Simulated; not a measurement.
**AlGaHCl+ (doublet): one geometry, many settings**

Aim: run AlGaHCl+ (doublet) at one geometry under a spread of methods and options, and see what each costs and gives.

Computed with an electronic-structure code, Gaussian basis. Level: the settings change from run to run.

25 further runs of the same task are left out: 3 for a known fault of the program, 11 that didn't finish, 11 set aside as unsound or not needed. Runs told in other sessions of the task aren't counted.

## Step 1: What is computed

The geometry is a PBE0/def2-TZVP stationary point (not a proven minimum) of the parent state, kept for this charge and spin. No spin-orbit coupling is included. The filled d shell of Ga may be among the frozen orbitals whatever the setting's name suggests.

4 atoms, charge 1, spin multiplicity 2.

Atoms are counted from 1 here; the program's logs count them from 0.

Bond lengths: Cl1–Al2 2.129 Å, Al2–Ga3 2.649 Å, Al2–H4 1.897 Å, Ga3–H4 1.875 Å. Angles: Cl1–Al2–Ga3 150.0°, Cl1–Al2–H4 104.9°, Ga3–Al2–H4 45.1°, Al2–Ga3–H4 45.7°, Al2–H4–Ga3 89.2°.

Coordinates:

```xyz
4
charge 1, multiplicity 2
Cl    0.0000    0.1900    2.8494
Al    0.0000   -0.4735    0.8266
Ga    0.0000    0.0705   -1.7658
H     0.0000    1.1158   -0.2090
```

## Step 2: CCSD on UHF/cc-pVDZ

The input, in.yaml:

```yaml
crystal:
  periodic: [false, false, false]
  atoms:
    - {symbol: Cl, position_ang: [0.000000, 0.190032, 2.849429]}
    - {symbol: Al, position_ang: [0.000000, -0.473503, 0.826644]}
    - {symbol: Ga, position_ang: [0.000000, 0.070478, -1.765763]}
    - {symbol: H, position_ang: [0.000000, 1.115800, -0.209029]}
basis:
  gaussian: {orbitals: cc-pVDZ}
total_charge: 1
magnetization: {spin_polarized: true, initial_magnetization: 1}
correlation: {method: ccsd, electrons: outside_noble_gas}
scf: {omitted_lower_state_checks: [cluster_reference]}
```

The run is started by

```console
$ dft run in.yaml --threads 1 --pin off --events-out ev --progress --plain --max-ram 2393MiB
```

The program printed, shortened:

```text
Functional definition: HF
  name "HF"
  cite "Fock, Z. Phys. 61, 126 (1930) doi:10.1007/BF01340294"
  parent pbe
[...]
742 factors; integrals over basis functions are off by at most 1.1e-3 eV
[...]
mean field -71429.68813883 eV, -2624.9926223204 hartree, gradient 5.3e-6 eV, S^2 0.786375; 6 other end points of the search recorded, 0 dependent functions left out
24 core orbitals not correlated: weight in the atoms' cores, before any rotation towards them, 0.999 or more for the frozen orbitals, at most 0.001 for the correlated occupied ones
reference -71429.68813883 eV, -2624.9926223204 hartree; 7, 6 occupied and 37, 38 virtual orbitals, 742 factors
second order -5.89685436 eV of doubles, -0.00000000 eV of singles
cycle   1  -6.54129005 eV  change   -6.4e-1 eV  update   8.6e-2
[...]
cycle  15  -6.88999669 eV  change    2.7e-6 eV  update   8.8e-6
Total energy: -71436.57813551 eV, -2625.2458250283 hartree
Checks for a lower state left out: cluster_reference
```

Run time: 6 s. Hardware: 1 thread of Arm Neoverse V1, shared host.

From the report: ⟨S²⟩ of the determinant 0.786 (pure doublet: 0.75); correlation -6.8900 eV; T1 0.027; largest double amplitude 0.06.

## Step 3: HF (UHF)/STO-3G

Edit in.yaml of step 2 so:

```diff
@@ -8,6 +8,7 @@
 basis:
-  gaussian: {orbitals: cc-pVDZ}
+  gaussian: {orbitals: STO-3G}
 total_charge: 1
 magnetization: {spin_polarized: true, initial_magnetization: 1}
-correlation: {method: ccsd, electrons: outside_noble_gas}
-scf: {omitted_lower_state_checks: [cluster_reference]}
+hamiltonian: {xc: hf}
+scf: {lower_state_search: off}
+output: {forces: true, orbitals: {seedname: orbitals}}
```

Same command.

The program printed, shortened:

```text
Functional definition: HF
  name "HF"
  cite "Fock, Z. Phys. 61, 126 (1930) doi:10.1007/BF01340294"
  parent pbe
[...]
374 factors; integrals over basis functions are off by at most 1.2e-4 eV
[...]
mean field -70613.33717076 eV, -2594.9922775862 hartree, gradient 2.5e-6 eV, S^2 0.983100; 0 other end points of the search recorded, 0 dependent functions left out
[...]
reference -70613.33717076 eV, -2594.9922775862 hartree; 31, 30 occupied and 6, 7 virtual orbitals, 374 factors
Total energy: -70613.33717076 eV, -2594.9922775862 hartree
Atom 0 at     0.000000     0.190032     2.849429 Å, force     0.000000    -0.704361    -1.799180 eV/Å
Atom 1 at     0.000000    -0.473503     0.826644 Å, force    -0.000000     0.401584     0.955231 eV/Å
Atom 2 at     0.000000     0.070478    -1.765763 Å, force     0.000000     0.740566     2.906951 eV/Å
Atom 3 at     0.000000     1.115800    -0.209029 Å, force     0.000000    -0.437789    -2.063001 eV/Å
Dipole moment:    -0.000000    -0.481166    -0.504792 e Å
Checks for a lower state left out: stability, starts, cluster_reference, orbital_swaps, neighbouring_geometries, increment
```

It took 1 s on 1 thread of Arm Neoverse V1, shared host.

From the report: ⟨S²⟩ of the determinant 0.983 (pure doublet: 0.75).

## Step 4: NEVPT2(5,5)/STO-3G

Edit in.yaml of step 3 so:

```diff
@@ -10,5 +10,3 @@
 total_charge: 1
-magnetization: {spin_polarized: true, initial_magnetization: 1}
-hamiltonian: {xc: hf}
-scf: {lower_state_search: off}
-output: {forces: true, orbitals: {seedname: orbitals}}
+magnetization: {spin_polarized: false, initial_magnetization: 1}
+correlation: {method: sc_nevpt2, electrons: outside_noble_gas, active_space: {window: {electrons: 5, orbitals: 5}}}
```

Launched as before.

The program printed, shortened:

```text
Functional definition: HF
  name "HF"
  cite "Fock, Z. Phys. 61, 126 (1930) doi:10.1007/BF01340294"
  parent pbe
[...]
374 factors; integrals over basis functions are off by at most 1.2e-4 eV
[...]
mean field -70613.31547825 eV, -2594.9914804012 hartree, gradient 2.6e-6 eV, S^2 0.750000; 19 other end points of the search recorded, 0 dependent functions left out
reference -70613.31547825 eV, -2594.9914804012 hartree; 31, 30 occupied and 6, 7 virtual orbitals, 374 factors
state -70614.71420491 eV, -2595.0428826579 hartree
state -70614.71420491 eV, -2595.0428826579 hartree; corrected -70615.63278069 eV, -2595.0766396955 hartree
state -70614.44098027 eV, -2595.0328418378 hartree
state -70614.44098027 eV, -2595.0328418378 hartree; corrected -70615.57224519 eV, -2595.0744150567 hartree
state -70614.71420491 eV, -2595.0428826579 hartree; corrected -70615.63278069 eV, -2595.0766396955 hartree
Total energy: -70615.63278069 eV, -2595.0766396955 hartree
```

Wall time 12 s (1 thread of Arm Neoverse V1, shared host).

From the report: 100 determinants; active occupations 1.94, 1.88, 1.00, 0.12, 0.05.

## Step 5: HF (UHF)/cc-pVDZ

The input, in.yaml:

```yaml
crystal:
  periodic: [false, false, false]
  atoms:
    - {symbol: Cl, position_ang: [0.000000, 0.190032, 2.849429]}
    - {symbol: Al, position_ang: [0.000000, -0.473503, 0.826644]}
    - {symbol: Ga, position_ang: [0.000000, 0.070478, -1.765763]}
    - {symbol: H, position_ang: [0.000000, 1.115800, -0.209029]}
basis:
  gaussian: {orbitals: cc-pVDZ}
total_charge: 1
magnetization: {spin_polarized: true, initial_magnetization: 1}
hamiltonian: {xc: hf}
accuracy: high
output: {orbitals: {seedname: orbitals}}
```

The command is unchanged.

The program printed:

```text
Functional definition: HF
  name "HF"
  cite "Fock, Z. Phys. 61, 126 (1930) doi:10.1007/BF01340294"
  parent pbe
  exchange = exact_x
  correlation = 0
1439 factors; integrals over basis functions are off by at most 4.5e-9 eV
mean field evaluation 1: about -71426.1818 eV, gradient 1.9e1 eV
mean field evaluation 2: about -71426.1894 eV, gradient 1.9e1 eV
mean field evaluation 4: about -71429.5398 eV, gradient 2.0e0 eV
mean field evaluation 8: about -71429.6689 eV, gradient 2.6e-1 eV
mean field evaluation 16: about -71429.6882 eV, gradient 1.1e-7 eV
mean field evaluation 32: about -71425.9164 eV, gradient 6.4e0 eV
mean field evaluation 64: about -71427.6846 eV, gradient 5.9e0 eV
mean field evaluation 96: about -71429.6881 eV, gradient 3.2e-2 eV
mean field evaluation 128: about -71427.5513 eV, gradient 6.6e-1 eV
mean field -71429.68824332 eV, -2624.9926261604 hartree, gradient 2.0e-8 eV, S^2 0.786376; 4 other end points of the search recorded, 0 dependent functions left out
reference -71429.68824332 eV, -2624.9926261604 hartree; 31, 30 occupied and 37, 38 virtual orbitals, 1439 factors
Total energy: -71429.68824332 eV, -2624.9926261604 hartree
```

Run time: 11 s. Hardware: 1 thread of Arm Neoverse V1, shared host; peak memory 0.26 GiB.

From the report: ⟨S²⟩ of the determinant 0.786 (pure doublet: 0.75).

## Step 6: CCSD(T) on UHF/cc-pVDZ

Edit in.yaml of step 5 so:

```diff
@@ -11,4 +11,3 @@
 magnetization: {spin_polarized: true, initial_magnetization: 1}
-hamiltonian: {xc: hf}
-accuracy: high
-output: {orbitals: {seedname: orbitals}}
+correlation: {method: ccsd_t, electrons: outside_noble_gas}
+scf: {lower_state_search: off}
```

Launched as before.

The program printed, shortened:

```text
Functional definition: HF
  name "HF"
  cite "Fock, Z. Phys. 61, 126 (1930) doi:10.1007/BF01340294"
  parent pbe
[...]
742 factors; integrals over basis functions are off by at most 1.1e-3 eV
[...]
mean field -71429.68813883 eV, -2624.9926223204 hartree, gradient 5.3e-6 eV, S^2 0.786375; 0 other end points of the search recorded, 0 dependent functions left out
24 core orbitals not correlated: weight in the atoms' cores, before any rotation towards them, 0.999 or more for the frozen orbitals, at most 0.001 for the correlated occupied ones
reference -71429.68813883 eV, -2624.9926223204 hartree; 7, 6 occupied and 37, 38 virtual orbitals, 742 factors
second order -5.89685436 eV of doubles, -0.00000000 eV of singles
cycle   1  -6.54129005 eV  change   -6.4e-1 eV  update   8.6e-2
[...]
cycle  15  -6.88999669 eV  change    2.7e-6 eV  update   8.8e-6
perturbative correction -0.18831355 eV, -0.0069203953 hartree
Total energy: -71436.76644906 eV, -2625.2527454237 hartree
Checks for a lower state left out: stability, starts, cluster_reference, orbital_swaps, neighbouring_geometries, increment
```

Wall time 3.5 s (1 thread of Arm Neoverse V1, shared host).

From the report: ⟨S²⟩ of the determinant 0.786 (pure doublet: 0.75); correlation -7.0783 eV; T1 0.027; largest double amplitude 0.06.

## Step 7: HF (UHF)/STO-3G

Edit in.yaml of step 6 so:

```diff
@@ -8,6 +8,7 @@
 basis:
-  gaussian: {orbitals: cc-pVDZ}
+  gaussian: {orbitals: STO-3G}
 total_charge: 1
 magnetization: {spin_polarized: true, initial_magnetization: 1}
-correlation: {method: ccsd_t, electrons: outside_noble_gas}
+hamiltonian: {xc: hf}
 scf: {lower_state_search: off}
+output: {orbitals: {seedname: orbitals}}
```

Launched as before.

The program printed, shortened:

```text
Functional definition: HF
  name "HF"
  cite "Fock, Z. Phys. 61, 126 (1930) doi:10.1007/BF01340294"
  parent pbe
[...]
374 factors; integrals over basis functions are off by at most 1.2e-4 eV
[...]
mean field -70613.33717076 eV, -2594.9922775862 hartree, gradient 2.5e-6 eV, S^2 0.983100; 0 other end points of the search recorded, 0 dependent functions left out
reference -70613.33717076 eV, -2594.9922775862 hartree; 31, 30 occupied and 6, 7 virtual orbitals, 374 factors
Total energy: -70613.33717076 eV, -2594.9922775862 hartree
Checks for a lower state left out: stability, starts, cluster_reference, orbital_swaps, neighbouring_geometries, increment
```

Run time: 0.75 s. Hardware: 1 thread of Arm Neoverse V1, shared host.

From the report: ⟨S²⟩ of the determinant 0.983 (pure doublet: 0.75).

## Step 8: CCSD on ROHF/cc-pVDZ

Edit in.yaml of step 7 so:

```diff
@@ -8,7 +8,6 @@
 basis:
-  gaussian: {orbitals: STO-3G}
+  gaussian: {orbitals: cc-pVDZ}
 total_charge: 1
-magnetization: {spin_polarized: true, initial_magnetization: 1}
-hamiltonian: {xc: hf}
+magnetization: {spin_polarized: false, initial_magnetization: 1}
+correlation: {method: ccsd, electrons: valence, diis_vectors: 4}
 scf: {lower_state_search: off}
-output: {orbitals: {seedname: orbitals}}
```

The command is unchanged.

The program printed, shortened:

```text
Functional definition: HF
  name "HF"
  cite "Fock, Z. Phys. 61, 126 (1930) doi:10.1007/BF01340294"
  parent pbe
[...]
742 factors; integrals over basis functions are off by at most 1.1e-3 eV
[...]
mean field -71429.61594333 eV, -2624.9899691849 hartree, gradient 2.3e-6 eV, S^2 0.750000; 0 other end points of the search recorded, 0 dependent functions left out
19 core orbitals not correlated: weight in the atoms' cores, before any rotation towards them, 1.000 or more for the frozen orbitals, at most 0.000 for the correlated occupied ones
reference -71429.61594333 eV, -2624.9899691849 hartree; 12, 11 occupied and 37, 38 virtual orbitals, 742 factors
second order -6.42267343 eV of doubles, -0.02771683 eV of singles
cycle   1  -7.09645297 eV  change   -6.5e-1 eV  update   8.9e-2
[...]
cycle  15  -7.45529992 eV  change   -3.4e-6 eV  update   2.8e-5
Total energy: -71437.07124325 eV, -2625.2639464035 hartree
Checks for a lower state left out: stability, starts, cluster_reference, orbital_swaps, neighbouring_geometries, increment
```

Wall time 4 s (1 thread of Arm Neoverse V1, shared host).

From the report: correlation -7.4553 eV; T1 0.019; largest double amplitude 0.06.

## Step 9: CCSD on UHF/cc-pVDZ

Edit in.yaml of step 8 so:

```diff
@@ -10,4 +10,3 @@
 total_charge: 1
-magnetization: {spin_polarized: false, initial_magnetization: 1}
-correlation: {method: ccsd, electrons: valence, diis_vectors: 4}
-scf: {lower_state_search: off}
+magnetization: {spin_polarized: true, initial_magnetization: 1}
+correlation: {method: ccsd, electrons: valence}
```

Launched as before.

The program printed, shortened:

```text
Functional definition: HF
  name "HF"
  cite "Fock, Z. Phys. 61, 126 (1930) doi:10.1007/BF01340294"
  parent pbe
[...]
742 factors; integrals over basis functions are off by at most 1.1e-3 eV
[...]
mean field -71429.68813883 eV, -2624.9926223204 hartree, gradient 5.3e-6 eV, S^2 0.786375; 11 other end points of the search recorded, 0 dependent functions left out
determinant -71429.68813883 eV, -2624.9926223204 hartree, with singles and doubles -71437.06816802 eV, -2625.2638333908 hartree
determinant -71428.41669869 eV, -2624.9458977571 hartree, with singles and doubles -71435.79862472 eV, -2625.2171785351 hartree
determinant -71427.04733089 eV, -2624.8955744187 hartree, with singles and doubles -71434.26689435 eV, -2625.1608884823 hartree
determinant -71426.94209529 eV, -2624.8917070815 hartree, with singles and doubles -71434.15422101 eV, -2625.1567478134 hartree
determinant -71426.67192230 eV, -2624.8817784075 hartree, with singles and doubles -71434.16531011 eV, -2625.1571553304 hartree
determinant -71426.33215988 eV, -2624.8692923687 hartree, with singles and doubles -71433.81025690 eV, -2625.1441073654 hartree
19 core orbitals not correlated: weight in the atoms' cores, before any rotation towards them, 1.000 or more for the frozen orbitals, at most 0.000 for the correlated occupied ones
reference -71429.68813883 eV, -2624.9926223204 hartree; 12, 11 occupied and 37, 38 virtual orbitals, 742 factors
second order -6.36718875 eV of doubles, -0.00000000 eV of singles
cycle   1  -7.38117124 eV  change   -1.1e-3 eV  update   3.9e-3
[...]
cycle   9  -7.38444281 eV  change    2.2e-5 eV  update   1.9e-5
Total energy: -71437.07258164 eV, -2625.2639955882 hartree
```

Run time: 26 s. Hardware: 1 thread of Arm Neoverse V1, shared host.

From the report: ⟨S²⟩ of the determinant 0.786 (pure doublet: 0.75); correlation -7.3844 eV; T1 0.021; largest double amplitude 0.06.

## Step 10: CCSDT on ROHF/6-31G

Edit in.yaml of step 9 so:

```diff
@@ -8,5 +8,5 @@
 basis:
-  gaussian: {orbitals: cc-pVDZ}
+  gaussian: {orbitals: 6-31G}
 total_charge: 1
-magnetization: {spin_polarized: true, initial_magnetization: 1}
-correlation: {method: ccsd, electrons: valence}
+magnetization: {spin_polarized: false, initial_magnetization: 1}
+correlation: {method: ccsdt, electrons: outside_noble_gas}
```

Launched as before.

The program printed, shortened:

```text
Functional definition: HF
  name "HF"
  cite "Fock, Z. Phys. 61, 126 (1930) doi:10.1007/BF01340294"
  parent pbe
[...]
1009 factors; integrals over basis functions are off by at most 2.3e-7 eV
[...]
mean field -71419.13675857 eV, -2624.6048662478 hartree, gradient 1.0e-6 eV, S^2 0.750000; 8 other end points of the search recorded, 0 dependent functions left out
[...]
determinant -71419.13675857 eV, -2624.6048662478 hartree, with singles and doubles -71422.60043629 eV, -2624.7321540562 hartree
determinant -71417.84251105 eV, -2624.5573035287 hartree, with singles and doubles -71421.46732560 eV, -2624.6905130066 hartree
determinant -71416.15687814 eV, -2624.4953576620 hartree, with singles and doubles -71419.47735463 eV, -2624.6173829220 hartree
determinant -71415.81838801 eV, -2624.4829183790 hartree, with singles and doubles -71419.69093018 eV, -2624.6252316788 hartree
24 core orbitals not correlated: weight in the atoms' cores, before any rotation towards them, 0.998 or more for the frozen orbitals, at most 0.001 for the correlated occupied ones
reference -71419.13675857 eV, -2624.6048662478 hartree; 7, 6 occupied and 26, 27 virtual orbitals, 1009 factors
second order -2.66298464 eV of doubles, -0.02646031 eV of singles
cycle   1  -3.13550908 eV  change   -4.5e-1 eV  update   1.0e-1
[...]
cycle  23  -3.59085054 eV  change   -8.5e-7 eV  update   1.3e-6
Total energy: -71422.72760911 eV, -2624.7368275711 hartree
```

Wall time 24 s (1 thread of Arm Neoverse V1, shared host).

From the report: correlation -3.5909 eV; T1 0.029; largest double amplitude 0.06.

## Step 11: The runs in one table

Where basis and cores are those of an earlier UCCSDT(Q)/cc-pVDZ run (-71436.8158 eV), and the records show the same count of frozen orbitals and kind of state, the miss against it is given; a blank cell means that this couldn't be shown.

| level | correlated | functions | energy (eV) | from UCCSDT(Q) (meV) | time |
| --- | --- | --- | --- | --- | --- |
| CCSD on UHF/cc-pVDZ | outside noble gas | 68 | -71436.5781 | 237.7 | 6 s |
| HF (UHF)/STO-3G |  | 37 | -70613.3372 |  | 1 s |
| NEVPT2(5,5)/STO-3G | outside noble gas | 37 | -70615.6328 |  | 12 s |
| HF (UHF)/cc-pVDZ |  | 68 | -71429.6882 | 7127.6 | 11 s |
| CCSD(T) on UHF/cc-pVDZ | outside noble gas | 68 | -71436.7664 | 49.4 | 3.5 s |
| HF (UHF)/STO-3G |  | 37 | -70613.3372 |  | 0.75 s |
| CCSD on ROHF/cc-pVDZ | valence | 68 | -71437.0712 |  | 4 s |
| CCSD on UHF/cc-pVDZ | valence | 68 | -71437.0726 |  | 26 s |
| CCSDT on ROHF/6-31G | outside noble gas | 57 | -71422.7276 |  | 24 s |

## Step 12: What came out

| quantity | value |
| --- | --- |
| runs | 9 |
| quickest | HF (UHF)/STO-3G, 0.75 s |
| slowest | CCSD on UHF/cc-pVDZ, 26 s |

What this shows: Total energies in different bases, with other cores or another treatment of relativity can't be set against each other. «valence» and «outside noble gas» are the program's key words; the logs give how many orbitals each freezes, and for Ga to Kr the 3d shell needn't follow the word's plain sense. CCSD on UHF/cc-pVDZ took 35 times as long as HF (UHF)/STO-3G; the jobs differ in more than the method. Among the correlated runs with a miss given, it spans +49 to +238 meV. Hartree-Fock, CASSCF and CASCI lack dynamic correlation by design.
